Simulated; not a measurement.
# TaNbCN under changes of volume

One of the cells (11.259 Å³/atom); the others are scaled copies at fixed shape and fractional positions:

```
CELL_PARAMETERS angstrom
1.58245 0.91363 5.19178
-1.58245 0.91363 5.19178
0.00000 -1.82726 5.19178
ATOMIC_POSITIONS crystal
Ta 0.25590 0.25590 0.25590
Nb 0.74245 0.74245 0.74245
N 0.50393 0.50393 0.50393
C 0.99772 0.99772 0.99772
```

The cell comes from a database or a generator and needn't be the stable form of this composition.

```yaml
Program: an electronic-structure code
Functional: LDA
Potentials_or_basis: built-in PAW
Cutoff: "420 eV (not typed: the program's choice for these potentials)"
k_mesh: 10 × 10 × 10
Occupations: fermi-dirac, width 0.05 eV
Spin: no spin polarisation
```

```tsv
volume (Å³/atom)	energy over the lowest point (meV/atom)	pressure (GPa)	largest force (eV/Å)
10.584	0.00	3.0	0.564
10.809	1.03	-4.3	0.371
11.034	11.70	-10.8	0.224
11.259	31.02	-16.6	0.166
11.484	58.08	-21.8	0.134
11.710	92.05	-26.4	0.275
11.935	?	?	?
```

What does the run at 11.935 Å³/atom give?

Energy over the lowest point 132.20 meV/atom; pressure -30.6 GPa; largest force 0.409 eV/Å.

Worked out: A Birch-Murnaghan fit of order 3 (a polynomial in V^(-2/3)) to the other rows has its minimum at 10.67 Å³/atom with B0 = V·E''(V) = 351 GPa and B' = 4.5 at fixed shape and positions, which overstates the stiffness. It gives 132.01 meV/atom at 11.935 Å³/atom, against the run's 132.20, and -dE/dV = -30.4 GPa, against -30.6.

Energies are extrapolated to zero smearing.

Caveats: the PAW data sets come from PBE, with cores solved anew for the run's functional, which leaves a small shift of forces and pressure.

Run times: 7 timed runs behind this (LDA single point; inputs of 4 atoms) took 3.5 to 4.5 s of wall time each (median 4 s), on 2 threads of Intel Xeon Platinum 8488C (Sapphire Rapids). Launch command: `dft run input.yaml --threads 2 --pin off --max-ram 5632MiB --backend cpu --events-out ev --progress --plain --runs-dir out`. The hosts were shared, and the program was a development build.
